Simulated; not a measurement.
# C3H10NTa: a spread of methods and bases

Aim: run C3H10NTa under a spread of inputs, and see what each costs and gives.

The runs use an electronic-structure code, Gaussian basis; the settings change from run to run.

## Step 1: The geometry

An earlier PBE0-D4 in a triple-zeta def2 set relaxation fixed the geometry. Ta takes a core potential in def2 sets; no spin-orbit term is included.

SMILES `[CH3][Ta]([CH3])([CH3])=[NH]`, 15 atoms, charge 0, spin multiplicity 1.

Atoms are counted from 1 here; the program's logs count them from 0.

Bond lengths: C1–Ta2 2.163 Å, C1–H6 1.095 Å, C1–H7 1.099 Å, C1–H8 1.095 Å, Ta2–C3 2.163 Å, Ta2–C4 2.163 Å, Ta2–N5 1.761 Å, C3–H9 1.095 Å, C3–H10 1.095 Å, C3–H11 1.099 Å, C4–H12 1.096 Å, C4–H13 1.099 Å, C4–H14 1.095 Å, N5–H15 1.006 Å. Angles: Ta2–C1–H6 112.0°, Ta2–C1–H7 110.0°, Ta2–C1–H8 111.8°, H6–C1–H7 107.9°, H6–C1–H8 107.1°, H7–C1–H8 107.9°, C1–Ta2–C3 111.8°, C1–Ta2–C4 111.8°, C1–Ta2–N5 107.0°, C3–Ta2–C4 111.9°, C3–Ta2–N5 107.0°, C4–Ta2–N5 107.0°, Ta2–C3–H9 112.0°, Ta2–C3–H10 111.8°, Ta2–C3–H11 110.0°, H9–C3–H10 107.1°, H9–C3–H11 107.9°, H10–C3–H11 107.9° and more.

## Step 2: wB97X-V/ANO-RCC-VTZP

This run has coordinates scaled by 1.12, a grid of angular degree 23.

File in.yaml:

```yaml
crystal:
  periodic: [false, false, false]
  atoms:
    - {symbol: C, position_ang: [-2.041820, 1.116686, 0.333243]}
    - {symbol: Ta, position_ang: [0.093016, 0.135060, -0.258485]}
    - {symbol: C, position_ang: [1.781612, 0.567245, 1.424710]}
    - {symbol: C, position_ang: [-0.107242, -2.229346, -0.749211]}
    - {symbol: N, position_ang: [0.693048, 1.018342, -1.916091]}
    - {symbol: H, position_ang: [-2.878638, 0.963818, -0.550535]}
    - {symbol: H, position_ang: [-2.475081, 0.593443, 1.360147]}
    - {symbol: H, position_ang: [-1.947773, 2.323134, 0.535595]}
    - {symbol: H, position_ang: [1.937207, 1.767948, 1.621725]}
    - {symbol: H, position_ang: [2.873684, 0.110615, 1.101948]}
    - {symbol: H, position_ang: [1.454510, 0.047279, 2.491792]}
    - {symbol: H, position_ang: [-0.934159, -2.442103, -1.630343]}
    - {symbol: H, position_ang: [-0.463656, -2.839411, 0.259161]}
    - {symbol: H, position_ang: [0.954743, -2.712663, -1.127572]}
    - {symbol: H, position_ang: [1.036132, 1.523055, -2.863152]}
basis:
  gaussian: {orbitals: ANO-RCC-VTZP, final_grid: {core_spheres: 8, valence_spheres: 7, degree: 23}}
hamiltonian: {xc: {name: wB97X-V}}
```

Started as:

```bash
$ dft run in.yaml --threads 4 --pin off --events-out ev --progress --plain --max-ram 11315MiB
```

Output:

```text
Functional definition: wB97X-V
  name "wB97X-V"
  cite "Mardirossian & Head-Gordon, Phys. Chem. Chem. Phys. 16, 9904 (2014) doi:10.1039/C3CP54374A"
  cite "Becke, J. Chem. Phys. 107, 8554 (1997) doi:10.1063/1.475007"
  cite "Vydrov & Van Voorhis, J. Chem. Phys. 133, 244103 (2010) doi:10.1063/1.3521275"
  parameter omega = 0.3/bohr
  parameter cx = 0.167
  parameter cx1 = 0.603
  parameter cx2 = 1.194
  parameter css0 = 0.556
  parameter css1 = -0.257
  parameter cos0 = 1.219
  parameter cos1 = -1.850
  parameter b = 6.0
  parameter c = 0.01
  exchange = spin_sum(e_x_unif_sr(omega)*poly(b97_u_x, 1 - cx, cx1, cx2)) + cx*exact_x_sr(omega) + exact_x_lr(omega)
  correlation = spin_sum(e_c_pw_same_spin*poly(b97_u_same, css0, css1))
      + integral(e_c_pw_opposite_spin*poly(b97_u_opposite, cos0, cos1)) + vv10(b, c)
2648 factors; their error is unknown
563 factors; integrals over basis functions are off by at most 1.3e-5 eV
mean field evaluation 1: about -429431.1368 eV, gradient 9.8e1 eV
mean field evaluation 2: about -429316.9744 eV, gradient 2.9e2 eV
mean field evaluation 4: about -429449.0668 eV, gradient 1.1e1 eV
mean field evaluation 8: about -429449.2181 eV, gradient 2.2e-1 eV
mean field evaluation 16: about -429449.6565 eV, gradient 1.8e-3 eV
mean field -429449.65645462 eV, -15781.9837832754 hartree, gradient 7.5e-5 eV, S^2 0.000000; 0 other end points of the search recorded, 0 dependent functions left out
reference -429449.65645052 eV, -15781.9837831244 hartree; 54, 54 occupied and 310, 310 virtual orbitals, 2648 factors
Total energy: -429449.65645052 eV, -15781.9837831244 hartree
Relativity: scalar
```

It took 31 s on 4 threads of Arm Neoverse V2, shared host; peak memory 2.3 GiB.

## Step 3: wB97X/def2-SVP

Options: relativity set to scalar.

File in.yaml:

```yaml
crystal:
  periodic: [false, false, false]
  atoms:
    - {symbol: C, position_ang: [-1.823054, 0.997041, 0.297538]}
    - {symbol: Ta, position_ang: [0.083050, 0.120589, -0.230790]}
    - {symbol: C, position_ang: [1.590725, 0.506469, 1.272063]}
    - {symbol: C, position_ang: [-0.095752, -1.990488, -0.668939]}
    - {symbol: N, position_ang: [0.618793, 0.909234, -1.710796]}
    - {symbol: H, position_ang: [-2.570213, 0.860552, -0.491550]}
    - {symbol: H, position_ang: [-2.209894, 0.529860, 1.214417]}
    - {symbol: H, position_ang: [-1.739083, 2.074227, 0.478210]}
    - {symbol: H, position_ang: [1.729649, 1.578525, 1.447968]}
    - {symbol: H, position_ang: [2.565789, 0.098764, 0.983882]}
    - {symbol: H, position_ang: [1.298670, 0.042214, 2.224814]}
    - {symbol: H, position_ang: [-0.834070, -2.180449, -1.455664]}
    - {symbol: H, position_ang: [-0.413978, -2.535188, 0.231394]}
    - {symbol: H, position_ang: [0.852449, -2.422021, -1.006761]}
    - {symbol: H, position_ang: [0.925118, 1.359870, -2.556386]}
basis:
  gaussian: {orbitals: def2-SVP}
hamiltonian: {xc: {name: wB97X}, pseudopotentials: {relativity: scalar}}
output: {forces: true}
```

Same command.

Output, shortened:

```text
Functional definition: wB97X
  name "wB97X"
  cite "Chai & Head-Gordon, J. Chem. Phys. 128, 084106 (2008) doi:10.1063/1.2834918"
  cite "Becke, J. Chem. Phys. 107, 8554 (1997) doi:10.1063/1.475007"
[...]
  # The coefficients of nought are those of the uniform gas.
[...]
      + exact_x_lr(omega)
[...]
      + integral(e_c_pw_opposite_spin*poly(b97_u_opposite, 1, cos1, cos2, cos3, cos4))
1421 factors; integrals over basis functions are off by at most 1.5e-3 eV
400 factors; integrals over basis functions are off by at most 7.6e-6 eV
[...]
mean field -6313.57544841 eV, -232.0196182339 hartree, gradient 4.1e-5 eV, S^2 0.000000; 0 other end points of the search recorded, 0 dependent functions left out
[...]
reference -6313.57539766 eV, -232.0196163689 hartree; 24, 24 occupied and 114, 114 virtual orbitals, 1421 factors
Total energy: -6313.57539766 eV, -232.0196163689 hartree
[...]
Atom 5 at    -2.570213     0.860552    -0.491550 Å, force    -0.206527    -0.033583    -0.206605 eV/Å
Atom 6 at    -2.209894     0.529860     1.214417 Å, force    -0.118896    -0.100799     0.228749 eV/Å
Atom 7 at    -1.739083     2.074227     0.478210 Å, force     0.014454     0.288101     0.050587 eV/Å
Atom 8 at     1.729649     1.578525     1.447968 Å, force     0.042306     0.285980     0.053785 eV/Å
Atom 9 at     2.565789     0.098764     0.983882 Å, force     0.263693    -0.106714    -0.069751 eV/Å
Atom 10 at     1.298670     0.042214     2.224814 Å, force    -0.050158    -0.107245     0.250239 eV/Å
Atom 11 at    -0.834070    -2.180449    -1.455664 Å, force    -0.196029    -0.058736    -0.209171 eV/Å
Atom 12 at    -0.413978    -2.535188     0.231394 Å, force    -0.079769    -0.159853     0.211511 eV/Å
Atom 13 at     0.852449    -2.422021    -1.006761 Å, force     0.251361    -0.123682    -0.090222 eV/Å
Atom 14 at     0.925118     1.359870    -2.556386 Å, force     0.092244     0.135783    -0.254890 eV/Å
Dipole moment:    -0.052433    -0.077114     0.144766 e Å
```

It took 6 s on 4 threads of Arm Neoverse V2, shared host.

Largest force 0.397 eV/Å, dipole 0.83 D.

## Step 4: rPW86-PBE/def2-SVPD

Set apart from the defaults: rVV10 dispersion, relativity set to none.

in.yaml: that of step 3 with these lines changed.

```diff
@@ -19,4 +19,4 @@
 basis:
-  gaussian: {orbitals: def2-SVP}
-hamiltonian: {xc: {name: wB97X}, pseudopotentials: {relativity: scalar}}
+  gaussian: {orbitals: def2-SVPD}
+hamiltonian: {xc: {name: rPW86-PBE}, dispersion: rvv10, pseudopotentials: {relativity: none}}
 output: {forces: true}
```

The command is unchanged.

Output, shortened:

```text
Functional definition: rPW86-PBE+rVV10
  name "rPW86-PBE+rVV10"
  cite "Murray, Lee & Langreth, J. Chem. Theory Comput. 5, 2754 (2009) doi:10.1021/ct900365q"
  cite "Perdew, Burke & Ernzerhof, Phys. Rev. Lett. 77, 3865 (1996) doi:10.1103/PhysRevLett.77.3865"
  cite "Vydrov & Van Voorhis, J. Chem. Phys. 133, 244103 (2010) doi:10.1063/1.3521275"
  cite "Sabatini, Gorni & de Gironcoli, Phys. Rev. B 87, 041108(R) (2013) doi:10.1103/PhysRevB.87.041108"
  parent "pbe"
[...]
1638 factors; their error is unknown
[...]
mean field -6323.15966618 eV, -232.3718317404 hartree, gradient 2.9e-5 eV, S^2 0.000000; 0 other end points of the search recorded, 0 dependent functions left out
[...]
reference -6323.15982648 eV, -232.3718376313 hartree; 24, 24 occupied and 171, 171 virtual orbitals, 1638 factors
Total energy: -6323.15982648 eV, -232.3718376313 hartree
[...]
Atom 5 at    -2.570213     0.860552    -0.491550 Å, force    -0.315323    -0.046635    -0.324955 eV/Å
Atom 6 at    -2.209894     0.529860     1.214417 Å, force    -0.126226    -0.200012     0.358946 eV/Å
Atom 7 at    -1.739083     2.074227     0.478210 Å, force     0.024983     0.447700     0.070953 eV/Å
Atom 8 at     1.729649     1.578525     1.447968 Å, force     0.068880     0.443621     0.075468 eV/Å
Atom 9 at     2.565789     0.098764     0.983882 Å, force     0.408860    -0.160813    -0.114469 eV/Å
Atom 10 at     1.298670     0.042214     2.224814 Å, force    -0.139462    -0.191592     0.358717 eV/Å
Atom 11 at    -0.834070    -2.180449    -1.455664 Å, force    -0.299937    -0.086705    -0.329319 eV/Å
Atom 12 at    -0.413978    -2.535188     0.231394 Å, force    -0.124716    -0.186289     0.366877 eV/Å
Atom 13 at     0.852449    -2.422021    -1.006761 Å, force     0.388339    -0.186985    -0.147128 eV/Å
Atom 14 at     0.925118     1.359870    -2.556386 Å, force     0.162630     0.239282    -0.449111 eV/Å
Dipole moment:    -0.049670    -0.073002     0.137060 e Å
```

It took 12 s on 4 threads of Arm Neoverse V2, shared host.

Largest force 1.323 eV/Å, dipole 0.78 D.

## Step 5: wB97M-V/def2-TZVPD

Set apart from the defaults: charge -1, multiplicity 2.

in.yaml: that of step 4 with these lines changed.

```diff
@@ -19,4 +19,5 @@
 basis:
-  gaussian: {orbitals: def2-SVPD}
-hamiltonian: {xc: {name: rPW86-PBE}, dispersion: rvv10, pseudopotentials: {relativity: none}}
-output: {forces: true}
+  gaussian: {orbitals: def2-TZVPD}
+total_charge: -1
+magnetization: {spin_polarized: true, initial_magnetization: 1}
+hamiltonian: {xc: {name: wB97M-V}}
```

Same command.

Output, shortened:

```text
Functional definition: wB97M-V
  name "wB97M-V"
  cite "Mardirossian & Head-Gordon, J. Chem. Phys. 144, 214110 (2016) doi:10.1063/1.4952647"
  cite "Becke, J. Chem. Phys. 107, 8554 (1997) doi:10.1063/1.475007"
  cite "Vydrov & Van Voorhis, J. Chem. Phys. 133, 244103 (2010) doi:10.1063/1.3521275"
  # Of w^i u^j: cxij and so on, Table III.
[...]
  gx(w, u) = 1 - cx + cx01*u + cx10*w
  gss(w, u) = css00 + css04*u^4 + css10*w + css20*w^2 + css43*w^4*u^3
  gos(w, u) = cos00 + cos10*w + (cos20 + cos21*u)*w^2 + (cos60 + cos61*u)*w^6
[...]
      + integral(e_c_pw_mod_opposite_spin*gos(b97_w_opposite, b97_u_opposite)) + vv10(b, c)
1595 factors; their error is unknown
615 factors; integrals over basis functions are off by at most 3.9e-6 eV
[...]
mean field -6312.74127943 eV, -231.9889630892 hartree, gradient 1.9e-6 eV, S^2 0.753498; 12 other end points of the search recorded, 0 dependent functions left out
reference -6312.74138800 eV, -231.9889670794 hartree; 25, 24 occupied and 256, 257 virtual orbitals, 1595 factors
Total energy: -6312.74138800 eV, -231.9889670794 hartree
```

Wall time 7.2 min (4 threads of Arm Neoverse V2, shared host); peak memory 2.3 GiB.

⟨S²⟩ 0.753.

(Continued in part 2 of 2.)
